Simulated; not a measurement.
Program: an electronic-structure code.

input.yaml

```yaml
crystal:
  lattice:
    - [5.045715, -2.890341, 0.0]
    - [5.045715, 2.890341, 0.0]
    - [-3.146747, 0.0, 9.59073]
  atoms:
    - { symbol: Li, position: [0.0597745, 0.0597745, 0.190234] }
    - { symbol: Li, position: [0.5597, 0.5597, 0.69017] }
    - { symbol: Li, position: [0.9392295, 0.9392295, 0.810802] }
    - { symbol: Li, position: [0.4392505, 0.4392505, 0.310872] }
    - { symbol: Al, position: [0.500616, 1.0e-05, 0.99972] }
    - { symbol: Al, position: [0.000502, 0.499865, 0.49978] }
    - { symbol: Al, position: [0.499865, 0.000502, 0.49978] }
    - { symbol: Al, position: [1.0e-05, 0.500616, 0.99972] }
    - { symbol: V, position: [0.248867, 0.248867, 0.749593], spin: 1.5 }
    - { symbol: V, position: [0.5004845, 0.5004845, 0.001204], spin: 1.5 }
    - { symbol: V, position: [0.748979, 0.748979, 0.249613], spin: 1.5 }
    - { symbol: V, position: [0.0003085, 0.0003085, 0.500977], spin: 1.5 }
    - { symbol: O, position: [0.6484055, 0.6484055, 0.383467] }
    - { symbol: O, position: [0.1483565, 0.1483565, 0.883598] }
    - { symbol: O, position: [0.133999, 0.133999, 0.398673] }
    - { symbol: O, position: [0.634116, 0.634116, 0.898726] }
    - { symbol: O, position: [0.866503, 0.866503, 0.601616] }
    - { symbol: O, position: [0.366591, 0.366591, 0.101652] }
    - { symbol: O, position: [0.351222, 0.351222, 0.615834] }
    - { symbol: O, position: [0.8513695, 0.8513695, 0.115903] }
    - { symbol: O, position: [0.362736, 0.902894, 0.617115] }
    - { symbol: O, position: [0.862874, 0.403016, 0.117138] }
    - { symbol: O, position: [0.902894, 0.362736, 0.617115] }
    - { symbol: O, position: [0.403016, 0.862874, 0.117138] }
    - { symbol: O, position: [0.095421, 0.639789, 0.382408] }
    - { symbol: O, position: [0.595327, 0.139865, 0.882367] }
    - { symbol: O, position: [0.639789, 0.095421, 0.382408] }
    - { symbol: O, position: [0.139865, 0.595327, 0.882367] }
magnetization:
  spin_polarized: true
basis:
  ecutwfc: 200.0
kpoints:
  mp_grid: { grid: [2, 2, 1] }
hamiltonian:
  xc: lda
scf:
  occupations: { method: fermi_dirac, width: 0.05 }
  lower_state_search: "off"
  max_iter: 77
md:
  timestep: 1
  n_steps: 200
  ensemble: npt_langevin
  temperature: 700.0
  initial_velocities: maxwell_boltzmann
  seed: 442662
  friction: 0.01
  pressure: 10.0
  fix_cell: [angles]
```

Launched with:

```bash
$ dft run input.yaml --threads 2 --pin off --max-ram 5120MiB --backend cpu --events-out ev --progress --plain --runs-dir out
```

Question: What happens?

Answer: The input was rejected before any iteration.

```
Error: invalid value for `md.fix_cell`: [angles] moves the lengths of a cell of three orthogonal vectors, or of a hexagonal pair and its axis, to one part in 10,000 — type the conventional cell (crystal.reduce_to_primitive: false), its vectors to more digits where they are rounded, or move the angles too (md.fix_cell: [])
```

The LDA dynamics run behind this (28 atoms in its input) lasted 0.11 s of wall time on 2 threads of Arm Neoverse V1, with a peak memory of 0.087 GiB. The host was shared, and the program was a development build.
